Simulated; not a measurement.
**LiAgC2: single points about a listed cell**

How do energy, forces, pressure and gap of LiAgC2 change under random distortions, further strains and shifts, swapped elements, other functionals? Each case is one self-consistent run.

Computed with an electronic-structure code (DFT PBE, scalar-relativistic, plane waves, PAW, unless a step's input says otherwise).

### Step 1. Starting point

It takes space group P-6m2 (No. 187, hexagonal). Conventional cell: a = 3.842 Å, b = 3.842 Å, c = 5.356 Å, α = 90.00°, β = 90.00°, γ = 120.00°. Around Li (site symmetry -6m2) lie 6 C at 2.30 Å. Ag (site symmetry -6m2) has 2 C at 2.05 Å as nearest neighbours. Around C (site symmetry 3m) lie 1 C at 1.25 Å.

As a file:

```
Li Ag C
1.0
     3.84161    0.00000    0.00000
    -1.92080    3.32693    0.00000
     0.00000    0.00000    5.35560
Li Ag C
1 1 2
Direct
  0.00000 0.00000 0.50000
  0.66667 0.33333 0.00000
  0.66667 0.33333 0.61662
  0.66667 0.33333 0.38338
```

The structure comes from the Materials Project (structure only).

### Step 2. A change within the space group

The change: strain xx, yy, zz, yz, xz, xy = -0.4, -0.4, -9.4, +0.0, +0.0, +0.0 %; atoms moved by 0.06 Å root mean square, at most 0.08 Å.

input.yaml

```yaml
crystal:
  lattice:
    - [3.8252404245, 0.0, 0.0]
    - [-1.9126202122, 3.3127553831, 0.0]
    - [0.0, 0.0, 4.850777521]
  atoms:
    - { symbol: Li, position: [0.0, 0.0, 0.5] }
    - { symbol: Ag, position: [0.66666667, 0.33333333, 0.0] }
    - { symbol: C, position: [0.66666667, 0.33333333, 0.6324667667] }
    - { symbol: C, position: [0.66666667, 0.33333333, 0.3675332333] }
basis:
  ecutwfc: 420
kpoints:
  mp_grid: { grid: [9, 9, 6] }
hamiltonian:
  xc: pbe
scf:
  occupations: { method: gaussian, width: 0.02 }
output:
  forces: true
  stress: true
  eigenvalues: true
  populations: true
```

The run is started by

```
$ dft run input.yaml --threads 1 --pin off --max-ram 1331MiB --backend cpu --events-out ev --progress --plain --runs-dir out
```

Output, cut to the lines that bear on the results:

```text
Warning: RAYON_NUM_THREADS=1 ignored (pool sized by the plan → 1); use --threads N
[...]
Pseudopotentials: kind: paw
Pseudopotential: Li, paw, valence charge 3, recommended cutoff 420 eV (normal), Li.paw
Pseudopotential: Ag, paw, valence charge 19, recommended cutoff 420 eV (normal), Ag.paw
Pseudopotential: C, paw, valence charge 4, recommended cutoff 420 eV (normal), C.paw
Functional definition: PBE
[...]
Crystal: 4 atoms, lattice volume = 61.469 Å³
Basis set: ecut = 420 eV, 1193 PW (Γ), exchange–correlation on 54×54×72 points (8 copies of the dense FFT grid, shifted against one another)
Bands: 19, of which v1, the nominal top of the filled ones, is band 15 counted from 1 (14 counted from 0)
Symmetry: 12 space group operations
Space group: P-6m2 (ITA 187), of the structure as read, at distance tolerance 3.9e-5 Å
k-points: 48 of 486 (time reversal used)
[...]
SCF iter   1: F=—  HF=-8294.345634 eV  |F-HF|=—  |Δ(HF+E_count)|=         —  Δρ=3.72e-3  dr2=1.19e-2  ethr=1.77e-3  ⟨swp⟩=6.2  Hψ=4210  notcnv=0
[...]
SCF iter   7: F=-8294.345233 eV  HF=-8294.345233 eV  |F-HF|=2.54e-8  |Δ(HF+E_count)|=   8.44e-7  Δρ=4.89e-6  dr2=2.02e-8  ethr=3.33e-10  ⟨swp⟩=6.3  Hψ=4106  notcnv=0
[...]
SCF converged after 7 iterations
Free energy (F): -8294.345233 eV
[...]
E sigma→0 (E₀):  -8294.345233 eV
Fermi energy:    5.359403 eV
[...]
--- Forces (eV/Å), atoms counted from 1 ---
  atom   1  Li     0.00000000     0.00000000     0.00000000
  atom   2  Ag     0.00000000     0.00000000     0.00000000
  atom   3  C      0.00000000     0.00000000    -8.28367721
  atom   4  C     -0.00000000     0.00000000     8.28367721
[...]
--- Stress (GPa, compression-positive) ---
        0.908797      -0.000000      -0.000000
       -0.000000       0.908797       0.000000
       -0.000000       0.000000      51.780013
  P = ⅓ Tr σ = 17.8659 GPa (178.659 kbar)
--- Band table (eV; the first three rows and the last of 48) ---
  k-point 0: bands = ["-86.5551", "-50.4866", "-49.8124", "-49.8124", "-39.4801", "-8.3206", "-2.3141", "-0.2078", "0.6524", "0.6524", "1.5849", "1.5849", "2.2638", "3.2110", "3.2110", "11.9302", "11.9302", "12.5083", "13.2978"]
[...]
--- Löwdin populations: 4 sites ---
  site symbol       q [e]
     0     Li      2.3090
     1     Ag     18.3822
     2      C      4.6061
     3      C      4.6061
  spilling = 0.003219 (of n_electrons = 30.000000)
```

Run time: 14 s. Hardware: 1 thread of an x86-64 CPU, shared host; peak memory 0.38 GiB.

By site:

```tsv
atom	Löwdin electrons
Li1	2.31
Ag2	18.38
C3	4.61
C4	4.61
```

### Step 3. Variant: mp_grid.grid [14, 14, 9], xc pbesol, accuracy low, ecutwfc left out

Changes to input.yaml since step 2:

```diff
@@ -10,8 +10,6 @@
     - { symbol: C, position: [0.66666667, 0.33333333, 0.3675332333] }
-basis:
-  ecutwfc: 420
 kpoints:
-  mp_grid: { grid: [9, 9, 6] }
+  mp_grid: { grid: [14, 14, 9] }
 hamiltonian:
-  xc: pbe
+  xc: pbesol
 scf:
@@ -20,4 +18,4 @@
   forces: true
+  eigenvalues: true
   stress: true
-  eigenvalues: true
-  populations: true
+accuracy: low
```

The run is started by

```
$ dft run input.yaml --threads 1 --pin off --max-ram 1331MiB --backend cpu --events-out ev --progress --plain --runs-dir out
```

Output, cut to the lines that bear on the results:

```text
Warning: RAYON_NUM_THREADS=1 ignored (pool sized by the plan → 1); use --threads N
[...]
[... 4 set-up lines as earlier in the session ...]
Functional definition: PBEsol
[...]
Crystal: 4 atoms, lattice volume = 61.469 Å³
Basis set: ecut = 420 eV, 1193 PW (Γ), exchange–correlation on 54×54×72 points (8 copies of the dense FFT grid, shifted against one another)
Bands: 19, of which v1, the nominal top of the filled ones, is band 15 counted from 1 (14 counted from 0)
[... 2 set-up lines as earlier in the session ...]
k-points: 120 of 1764 (time reversal used)
[...]
SCF iter   7: F=-8215.669332 eV  HF=-8215.669332 eV  |F-HF|=1.79e-8  |Δ(HF+E_count)|=   5.35e-7  Δρ=4.86e-6  dr2=1.65e-8  ethr=3.33e-10  ⟨swp⟩=6.1  Hψ=10425  notcnv=0
[...]
SCF converged after 7 iterations
Free energy (F): -8215.669332 eV
[...]
E sigma→0 (E₀):  -8215.669332 eV
Fermi energy:    5.183560 eV
[...]
--- Forces (eV/Å), atoms counted from 1 ---
  atom   1  Li     0.00000000     0.00000000     0.00000000
  atom   2  Ag     0.00000000     0.00000000    -0.00000000
  atom   3  C      0.00000000     0.00000000    -7.89315862
  atom   4  C     -0.00000000     0.00000000     7.89315862
[...]
--- Stress (GPa, compression-positive) ---
       -0.395368      -0.000000      -0.000000
       -0.000000      -0.395368       0.000000
       -0.000000       0.000000      46.670003
  P = ⅓ Tr σ = 15.2931 GPa (152.931 kbar)
--- Band table (eV; the first three rows and the last of 120) ---
  k-point 0: bands = ["-86.6032", "-50.5782", "-49.8809", "-49.8809", "-38.9034", "-8.3941", "-2.4696", "-0.2960", "0.5123", "0.5123", "1.4705", "1.4705", "2.0807", "3.0943", "3.0943", "11.8258", "11.8258", "12.2567", "13.0773"]
[...]
```

It took 26 s on 1 thread of an x86-64 CPU, shared host; peak memory 0.45 GiB.

```tsv
run	ending	energy change	pressure (GPa)	gap (eV)	force (eV/Å)	cycles	time
step 2	converged	-	17.9	0.89	8.28	7	14 s
variant	converged	not comparable	15.3	0.87	7.89	7	26 s
```

After a change of functional the difference of the totals has no physical meaning; the pressure goes from 17.9 to 15.3 GPa, the gap on the mesh goes from 0.89 to 0.87 eV and the largest force goes from 8.28 to 7.89 eV/Å. The k-point mesh and accuracy level changed too. Cost: 26 s against 14 s.

### Step 4. Random moves and strain, cell strained

The change: strain xx, yy, zz, yz, xz, xy = +2.3, +2.5, +3.0, +0.4, -0.5, +0.2 %; atoms moved by 0.15 Å root mean square, at most 0.19 Å.

input.yaml

```yaml
crystal:
  lattice:
    - [3.9287332811, 0.0064154815, -0.0192080283]
    - [-1.9588106706, 3.4078916369, 0.0230448037]
    - [-0.02677798, 0.0216366078, 5.5188345661]
  atoms:
    - { symbol: Li, position: [0.0050697547, -0.0371844526, 0.4795372915] }
    - { symbol: Ag, position: [0.6545260234, 0.3495975829, 0.0016711492] }
    - { symbol: C, position: [0.6531524294, 0.3142286189, 0.6438711345] }
    - { symbol: C, position: [0.6872502997, 0.3733552349, 0.3749204249] }
basis:
  ecutwfc: 420
kpoints:
  mp_grid: { grid: [9, 9, 6] }
hamiltonian:
  xc: pbe
scf:
  occupations: { method: gaussian, width: 0.02 }
output:
  forces: true
  stress: true
  eigenvalues: true
  populations: true
```

The run is started by

```
$ dft run input.yaml --threads 1 --pin off --max-ram 1331MiB --backend cpu --events-out ev --progress --plain --runs-dir out
```

Output, cut to the lines that bear on the results:

```text
Warning: RAYON_NUM_THREADS=1 ignored (pool sized by the plan → 1); use --threads N
[...]
[... 5 set-up lines as earlier in the session ...]
[...]
Crystal: 4 atoms, lattice volume = 73.956 Å³
Basis set: ecut = 420 eV, 1469 PW (Γ), exchange–correlation on 54×54×80 points (8 copies of the dense FFT grid, shifted against one another)
Bands: 19, of which v1, the nominal top of the filled ones, is band 15 counted from 1 (14 counted from 0)
Symmetry: 1 space group operations
Space group: P1 (ITA 1), of the structure as read, at distance tolerance 4.2e-5 Å
k-points: 244 of 486 (time reversal used)
[...]
Free energy (F): -8294.000675 eV
[...]
E sigma→0 (E₀):  -8294.000675 eV
Fermi energy:    3.833976 eV
[...]
--- Forces (eV/Å), atoms counted from 1 ---
  atom   1  Li    -0.10535089     0.56607912     0.16710749
  atom   2  Ag     0.17814985    -0.01973081     0.83499808
  atom   3  C      0.17322129     1.31489126   -10.26701994
  atom   4  C     -0.24601036    -1.86124047     9.26495438
[...]
--- Stress (GPa, compression-positive) ---
       -1.043471       0.208949       0.474379
        0.208949       0.363227       4.550608
        0.474382       4.550610     -30.002282
  P = ⅓ Tr σ = -10.2275 GPa (-102.275 kbar)
--- Band table (eV; the first three rows and the last of 244) ---
  k-point 0: bands = ["-87.6316", "-51.2980", "-51.0115", "-50.9956", "-41.1151", "-8.5141", "-2.4455", "-2.1081", "-0.1135", "-0.0656", "0.3039", "0.3048", "0.9142", "2.3071", "2.6747", "7.7575", "8.2378", "9.7111", "10.1744"]
[...]
--- Löwdin populations: 4 sites ---
  site symbol       q [e]
     0     Li      2.3105
     1     Ag     18.4379
     2      C      4.5360
     3      C      4.6305
  spilling = 0.002837 (of n_electrons = 30.000000)
```

It took 78 s on 1 thread of an x86-64 CPU, shared host; peak memory 0.61 GiB.

Per atom:

```tsv
atom	Löwdin electrons
Li1	2.31
Ag2	18.44
C3	4.54
C4	4.63
```

### Step 5. Substitution of an element, cell strained: Li → K, first probe

The change: K takes all sites of Li, and lengths are scaled by 1.106 as a first guess of the size; strain xx, yy, zz, yz, xz, xy = +3.4, +3.4, +3.4, +0.0, +0.0, +0.0 %.

input.yaml

```yaml
crystal:
  lattice:
    - [4.3910239716, 0.0, 0.0]
    - [-2.1955119858, 3.8027383079, 0.0]
    - [0.0, 0.0, 6.1215419987]
  atoms:
    - { symbol: K, position: [0.0, 0.0, 0.5] }
    - { symbol: Ag, position: [0.66666667, 0.33333333, 0.0] }
    - { symbol: C, position: [0.66666667, 0.33333333, 0.616623] }
    - { symbol: C, position: [0.66666667, 0.33333333, 0.383377] }
basis:
  ecutwfc: 420
kpoints:
  mp_grid: { grid: [6, 6, 4] }
hamiltonian:
  xc: pbe
scf:
  occupations: { method: gaussian, width: 0.1 }
output:
  forces: true
  stress: true
  eigenvalues: true
```

The run is started by

```
$ dft run input.yaml --threads 1 --pin off --max-ram 1331MiB --backend cpu --events-out ev --progress --plain --runs-dir out
```

Output, cut to the lines that bear on the results:

```text
Warning: RAYON_NUM_THREADS=1 ignored (pool sized by the plan → 1); use --threads N
[...]
[... 1 set-up line as earlier in the session ...]
Pseudopotential: K, paw, valence charge 9, recommended cutoff 420 eV (normal), K.paw
[... 3 set-up lines as earlier in the session ...]
[...]
Crystal: 4 atoms, lattice volume = 102.217 Å³
Basis set: ecut = 420 eV, 1995 PW (Γ), exchange–correlation on 60×60×90 points (8 copies of the dense FFT grid, shifted against one another)
Bands: 22, of which v1, the nominal top of the filled ones, is band 18 counted from 1 (17 counted from 0)
[... 1 set-up line as earlier in the session ...]
Space group: P-6m2 (ITA 187), of the structure as read, at distance tolerance 4.7e-5 Å
k-points: 21 of 144 (time reversal used)
[...]
SCF iter   1: F=—  HF=-9626.330562 eV  |F-HF|=—  |Δ(HF+E_count)|=         —  Δρ=4.76e-3  dr2=6.72e-2  ethr=1.77e-3  ⟨swp⟩=6.4  Hψ=2113  notcnv=0
[...]
SCF iter   7: F=-9626.316195 eV  HF=-9626.316194 eV  |F-HF|=2.69e-7  |Δ(HF+E_count)|=   5.33e-6  Δρ=8.92e-6  dr2=9.60e-8  ethr=2.78e-10  ⟨swp⟩=5.0  Hψ=2387  notcnv=0
[...]
SCF converged after 7 iterations
Free energy (F): -9626.316195 eV
[...]
E sigma→0 (E₀):  -9626.316195 eV
Fermi energy:    3.780404 eV
[...]
--- Forces (eV/Å), atoms counted from 1 ---
  atom   1  K      0.00000000    -0.00000000     0.00000000
  atom   2  Ag     0.00000000     0.00000000    -0.00000000
  atom   3  C      0.00000000    -0.00000000    -6.97372275
  atom   4  C      0.00000000     0.00000000     6.97372275
[...]
--- Stress (GPa, compression-positive) ---
        8.807626      -0.000000      -0.000000
       -0.000000       8.807626      -0.000000
       -0.000000      -0.000000     -32.463362
  P = ⅓ Tr σ = -4.9494 GPa (-49.494 kbar)
--- Band table (eV; the first three rows and the last of 21) ---
[... band rows left out ...]
[...]
```

It took 9.2 s on 1 thread of an x86-64 CPU, shared host; peak memory 0.36 GiB.

(Continued in part 2 of 2.)
